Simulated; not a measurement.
# MoCl5F: a spread of methods and bases, part 2 of 2

Gaussian basis; the settings change from run to run. Earlier steps stand in the parts before.

### 7 SVWN5/def2-SVP

Set apart from the defaults: atoms shaken by 0.03 Å, relativity set to scalar.

File in.yaml:

```yaml
crystal:
  periodic: [false, false, false]
  atoms:
    - {symbol: F, position_ang: [-1.875463, 0.043447, -0.208063]}
    - {symbol: Mo, position_ang: [0.010685, 0.050132, 0.002790]}
    - {symbol: Cl, position_ang: [2.253783, -0.017982, 0.269442]}
    - {symbol: Cl, position_ang: [-0.045950, -2.262241, -0.467222]}
    - {symbol: Cl, position_ang: [0.123859, 0.464153, -2.189389]}
    - {symbol: Cl, position_ang: [-0.061602, 2.219292, 0.467251]}
    - {symbol: Cl, position_ang: [-0.305234, -0.457329, 2.246380]}
basis:
  gaussian: {orbitals: def2-SVP}
hamiltonian: {xc: {name: SVWN5}, pseudopotentials: {relativity: scalar}}
output: {forces: true}
```

The run is started by

```sh
$ dft run in.yaml --threads 4 --pin off --events-out ev --progress --plain --max-ram 11315MiB
```

What it wrote, cut to the lines that bear on the results:

```text
Functional definition: SVWN5
  name "SVWN5"
  cite "Dirac, Proc. Camb. Phil. Soc. 26, 376 (1930) doi:10.1017/S0305004100016108"
  cite "Slater, Phys. Rev. 81, 385 (1951) doi:10.1103/PhysRev.81.385"
  cite "Vosko, Wilk & Nusair, Can. J. Phys. 58, 1200 (1980) doi:10.1139/p80-159"
[...]
1426 factors; their error is unknown
[...]
mean field -67121.10791019 eV, -2466.6552193786 hartree, gradient 1.2e-5 eV, S^2 0.000000; 1 other end points of the search recorded, 0 dependent functions left out
[...]
reference -67121.10797931 eV, -2466.6552219187 hartree; 54, 54 occupied and 81, 81 virtual orbitals, 1426 factors
Total energy: -67121.10797931 eV, -2466.6552219187 hartree
Relativity: scalar
Atom 0 at    -1.875463     0.043447    -0.208063 Å, force     1.181491     0.008734     0.283731 eV/Å
Atom 1 at     0.010685     0.050132     0.002790 Å, force    -1.350387    -1.810679     0.529712 eV/Å
Atom 2 at     2.253783    -0.017982     0.269442 Å, force    -0.006911    -0.013713    -0.099445 eV/Å
Atom 3 at    -0.045950    -2.262241    -0.467222 Å, force     0.051012     0.858270     0.204902 eV/Å
Atom 4 at     0.123859     0.464153    -2.189389 Å, force     0.176136     0.101907    -0.567697 eV/Å
Atom 5 at    -0.061602     2.219292     0.467251 Å, force    -0.054213     0.751349     0.177857 eV/Å
Atom 6 at    -0.305234    -0.457329     2.246380 Å, force     0.002874     0.104131    -0.529061 eV/Å
Dipole moment:     0.251514     0.187991    -0.036287 e Å
```

It took 2.1 s on 4 threads of Arm Neoverse V1, shared host.

Largest force 2.320 eV/Å, dipole 1.52 D.

### 8 B3LYP/def2-SVPD

Options: charge +1, multiplicity 2.

File in.yaml:

```yaml
crystal:
  periodic: [false, false, false]
  atoms:
    - {symbol: F, position_ang: [-1.859069, 0.043858, -0.200364]}
    - {symbol: Mo, position_ang: [-0.024302, 0.000567, -0.002612]}
    - {symbol: Cl, position_ang: [2.222255, -0.052416, 0.239520]}
    - {symbol: Cl, position_ang: [-0.085054, -2.219231, -0.492151]}
    - {symbol: Cl, position_ang: [0.164553, 0.482069, -2.216963]}
    - {symbol: Cl, position_ang: [-0.084396, 2.223224, 0.473879]}
    - {symbol: Cl, position_ang: [-0.333987, -0.478091, 2.198711]}
basis:
  gaussian: {orbitals: def2-SVPD}
total_charge: 1
magnetization: {spin_polarized: true, initial_magnetization: 1}
hamiltonian: {xc: {name: B3LYP}}
output: {forces: true}
```

The command is unchanged.

What it wrote, cut to the lines that bear on the results:

```text
Functional definition: B3LYP
  name "B3LYP"
  cite "Stephens, Devlin, Chabalowski & Frisch, J. Phys. Chem. 98, 11623 (1994) doi:10.1021/j100096a001"
  cite "Becke, Phys. Rev. A 38, 3098 (1988) doi:10.1103/PhysRevA.38.3098"
  cite "Lee, Yang & Parr, Phys. Rev. B 37, 785 (1988) doi:10.1103/PhysRevB.37.785"
  cite "Vosko, Wilk & Nusair, Can. J. Phys. 58, 1200 (1980) doi:10.1139/p80-159"
[...]
1773 factors; integrals over basis functions are off by at most 5.5e-4 eV
[...]
mean field -67161.42570377 eV, -2468.1368709641 hartree, gradient 1.4e-5 eV, S^2 0.767291; 9 other end points of the search recorded, 0 dependent functions left out
[...]
reference -67161.42600414 eV, -2468.1368820024 hartree; 54, 53 occupied and 138, 139 virtual orbitals, 1773 factors
Total energy: -67161.42600414 eV, -2468.1368820024 hartree
Atom 0 at    -1.859069     0.043858    -0.200364 Å, force    -0.080640     0.001873    -0.008675 eV/Å
Atom 1 at    -0.024302     0.000567    -0.002612 Å, force     0.460996    -0.010975     0.050020 eV/Å
Atom 2 at     2.222255    -0.052416     0.239520 Å, force     0.059988    -0.001388     0.006422 eV/Å
Atom 3 at    -0.085054    -2.219231    -0.492151 Å, force    -0.110198    -0.666683    -0.157493 eV/Å
Atom 4 at     0.164553     0.482069    -2.216963 Å, force    -0.034949     0.147261    -0.677234 eV/Å
Atom 5 at    -0.084396     2.223224     0.473879 Å, force    -0.109968     0.671923     0.133644 eV/Å
Atom 6 at    -0.333987    -0.478091     2.198711 Å, force    -0.185229    -0.142011     0.653316 eV/Å
Dipole moment:     0.234657    -0.005533     0.025273 e Å
```

Wall time 46 s (4 threads of Arm Neoverse V1, shared host); peak memory 1.1 GiB.

Largest force 0.694 eV/Å, ⟨S²⟩ 0.767.

### 9 BLYP/cc-pVTZ-DK

Set apart from the defaults: multiplicity 3, atoms shaken by 0.08 Å.

File in.yaml:

```yaml
crystal:
  periodic: [false, false, false]
  atoms:
    - {symbol: F, position_ang: [-1.983323, 0.037839, -0.207683]}
    - {symbol: Mo, position_ang: [-0.030772, 0.008809, -0.003905]}
    - {symbol: Cl, position_ang: [2.308081, 0.022319, 0.247155]}
    - {symbol: Cl, position_ang: [-0.131382, -2.247617, -0.404393]}
    - {symbol: Cl, position_ang: [0.202349, 0.500916, -2.220034]}
    - {symbol: Cl, position_ang: [-0.100315, 2.226001, 0.284438]}
    - {symbol: Cl, position_ang: [-0.385202, -0.384011, 2.293402]}
basis:
  gaussian: {orbitals: cc-pVTZ-DK}
magnetization: {spin_polarized: true, initial_magnetization: 2}
hamiltonian: {xc: {name: BLYP}}
output: {forces: true}
```

Same command.

What it wrote, cut to the lines that bear on the results:

```text
Functional definition: BLYP
  name "BLYP"
  cite "Becke, Phys. Rev. A 38, 3098 (1988) doi:10.1103/PhysRevA.38.3098"
  cite "Lee, Yang & Parr, Phys. Rev. B 37, 785 (1988) doi:10.1103/PhysRevB.37.785"
[...]
2136 factors; their error is unknown
[...]
mean field -175701.68915090 eV, -6456.9179814131 hartree, gradient 2.3e-6 eV, S^2 2.005211; 10 other end points of the search recorded, 0 dependent functions left out
[...]
reference -175701.68959765 eV, -6456.9179978309 hartree; 69, 67 occupied and 208, 210 virtual orbitals, 2136 factors
Total energy: -175701.68959765 eV, -6456.9179978309 hartree
Relativity: scalar
Atom 0 at    -1.983323     0.037839    -0.207683 Å, force     1.425227    -0.012177     0.117452 eV/Å
Atom 1 at    -0.030772     0.008809    -0.003905 Å, force    -0.847949    -0.882560     0.494134 eV/Å
Atom 2 at     2.308081     0.022319     0.247155 Å, force    -0.382818    -0.196246     0.100045 eV/Å
Atom 3 at    -0.131382    -2.247617    -0.404393 Å, force     0.020948    -1.180911    -0.219541 eV/Å
Atom 4 at     0.202349     0.500916    -2.220034 Å, force    -0.001750     0.123040    -1.425433 eV/Å
Atom 5 at    -0.100315     2.226001     0.284438 Å, force    -0.189278     2.202016     0.472890 eV/Å
Atom 6 at    -0.385202    -0.384011     2.293402 Å, force    -0.024380    -0.053162     0.460454 eV/Å
Dipole moment:     0.182763     0.063561    -0.032402 e Å
```

Wall time 75 s (4 threads of Arm Neoverse V1, shared host); peak memory 1.1 GiB.

Largest force 2.260 eV/Å, dipole 0.94 D, ⟨S²⟩ 2.005.

### 10 B3LYP/def2-mTZVPP

Options: multiplicity 3, high accuracy.

File in.yaml:

```yaml
crystal:
  periodic: [false, false, false]
  atoms:
    - {symbol: F, position_ang: [-1.859069, 0.043858, -0.200364]}
    - {symbol: Mo, position_ang: [-0.024302, 0.000567, -0.002612]}
    - {symbol: Cl, position_ang: [2.222255, -0.052416, 0.239520]}
    - {symbol: Cl, position_ang: [-0.085054, -2.219231, -0.492151]}
    - {symbol: Cl, position_ang: [0.164553, 0.482069, -2.216963]}
    - {symbol: Cl, position_ang: [-0.084396, 2.223224, 0.473879]}
    - {symbol: Cl, position_ang: [-0.333987, -0.478091, 2.198711]}
basis:
  gaussian: {orbitals: def2-mTZVPP}
magnetization: {spin_polarized: true, initial_magnetization: 2}
hamiltonian: {xc: {name: B3LYP}}
accuracy: high
output: {forces: true}
```

The command is unchanged.

What it wrote, cut to the lines that bear on the results:

```text
Functional definition: B3LYP
  name "B3LYP"
  cite "Stephens, Devlin, Chabalowski & Frisch, J. Phys. Chem. 98, 11623 (1994) doi:10.1021/j100096a001"
  cite "Becke, Phys. Rev. A 38, 3098 (1988) doi:10.1103/PhysRevA.38.3098"
  cite "Lee, Yang & Parr, Phys. Rev. B 37, 785 (1988) doi:10.1103/PhysRevB.37.785"
  cite "Vosko, Wilk & Nusair, Can. J. Phys. 58, 1200 (1980) doi:10.1139/p80-159"
[...]
3643 factors; integrals over basis functions are off by at most 6.3e-8 eV
[...]
mean field -67194.69411754 eV, -2469.3594626201 hartree, gradient 9.5e-8 eV, S^2 2.007775; 10 other end points of the search recorded, 0 dependent functions left out
[...]
reference -67194.69416546 eV, -2469.3594643812 hartree; 55, 53 occupied and 137, 139 virtual orbitals, 3643 factors
Total energy: -67194.69416546 eV, -2469.3594643812 hartree
Atom 0 at    -1.859069     0.043858    -0.200364 Å, force    -0.945069     0.022260    -0.101835 eV/Å
Atom 1 at    -0.024302     0.000567    -0.002612 Å, force     0.370462    -0.008750     0.040003 eV/Å
Atom 2 at     2.222255    -0.052416     0.239520 Å, force     0.970531    -0.022869     0.104567 eV/Å
Atom 3 at    -0.085054    -2.219231    -0.492151 Å, force    -0.099241    -1.663786    -0.373007 eV/Å
Atom 4 at     0.164553     0.482069    -2.216963 Å, force     0.088023     0.362432    -1.666763 eV/Å
Atom 5 at    -0.084396     2.223224     0.473879 Å, force    -0.098714     1.668460     0.351637 eV/Å
Atom 6 at    -0.333987    -0.478091     2.198711 Å, force    -0.285992    -0.357747     1.645398 eV/Å
Dipole moment:     0.147776    -0.003488     0.015916 e Å
```

Wall time 77 s (4 threads of Arm Neoverse V1, shared host); peak memory 1.8 GiB.

Largest force 1.708 eV/Å, dipole 0.71 D, ⟨S²⟩ 2.008.

### 11 The runs in one table

| level | charge | multiplicity | geometry | functions | energy (eV) | time |
| --- | --- | --- | --- | --- | --- | --- |
| wB97X/def2-TZVPD | 0 | 1 | shaken | 310 | -67191.605 | 33 s |
| wPBEh/STO-3G | 0 | 1 | shaken | 77 | -171743.405 | 1.5 s |
| SPW92/ANO-RCC-VTZP | 0 | 1 | relaxed, point charge | 268 | -175348.502 | 9 s |
| rPW86-PBE/def2-TZVP | -1 | 2 | shaken | 256 | -67248.144 | 66 s |
| wB97M-V/STO-3G | 0 | 1 | relaxed | 77 | -171778.960 | 8 s |
| SVWN5/def2-SVP | 0 | 1 | shaken | 135 | -67121.108 | 2.1 s |
| B3LYP/def2-SVPD | 1 | 2 | relaxed | 192 | -67161.426 | 46 s |
| BLYP/cc-pVTZ-DK | 0 | 3 | shaken | 277 | -175701.690 | 75 s |
| B3LYP/def2-mTZVPP | 0 | 3 | relaxed | 192 | -67194.694 | 77 s |

### 12 Summary of results

What follows sums up all 2 parts.

| quantity | value |
| --- | --- |
| runs | 9 |
| quickest | wPBEh/STO-3G, 1.5 s |
| slowest | B3LYP/def2-mTZVPP, 77 s |

What this shows: The runs differ in state or geometry as well as level, so their energies can't be set against each other. B3LYP/def2-mTZVPP took 52 times as long as wPBEh/STO-3G. The jobs differ in tasks and options as well as level. At the PBE0-D4/def2-TZVP geometry and in the same state, runs without warnings or point charges leave forces up to 3.73 eV/Å (wB97M-V/STO-3G).
